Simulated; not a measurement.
# MoRu under changes of volume

One of the cells (14.910 Å³/atom); the others are scaled copies at fixed shape and fractional positions:

```xyz
2
Lattice="2.7774 0.0000 0.0000 -1.3887 2.4053 0.0000 0.0000 0.0000 4.4637" Properties=species:S:1:pos:R:3 pbc="T T T"
Ru    0.0000    1.6035    2.2319
Mo    1.3887    0.8018    0.0000
```

The cell comes from a database or a generator and needn't be the stable form of this composition.

```yaml
Program: an electronic-structure code
Functional: PBEsol
Potentials_or_basis: all-electron LAPW, scalar-relativistic
Cutoff: 272 eV (chosen from the basis error)
Basis_error_allowed: 0.0005 eV/atom
k_mesh: 11 × 11 × 6
Occupations: fermi-dirac, width 0.05 eV
Spin: no spin polarisation
```

```tsv
volume (Å³/atom)	energy over the lowest point (meV/atom)	pressure (GPa)
14.015	5.99	6.7
14.314	0.00	0.0
14.612	5.74	-6.0
14.910	21.96	-11.3
15.208	?	?
15.506	81.41	-20.3
15.805	122.72	-24.0
```

Task: What does the run at 15.208 Å³/atom give?

Result: Energy over the lowest point 47.52 meV/atom; pressure -16.0 GPa.

Worked out: A Birch-Murnaghan fit of order 3 (a polynomial in V^(-2/3)) to the other rows has its minimum at 14.31 Å³/atom with B0 = V·E''(V) = 304 GPa and B' = 4.6 at fixed shape and positions, which overstates the stiffness. It gives 47.54 meV/atom at 15.208 Å³/atom, against the run's 47.52, and -dE/dV = -16.1 GPa, against -16.0.

Energies are extrapolated to zero smearing.

Timing: 7 timed runs behind this (PBEsol single point; inputs of 2 atoms) took 40 to 43 s of wall time each (median 41 s), on one thread of Arm Neoverse V2. Launch command: `dft run input.yaml --threads 1 --pin off --max-ram 3072MiB --backend cpu --events-out ev --progress --plain --runs-dir out`. The hosts were shared, and the program was a development build.
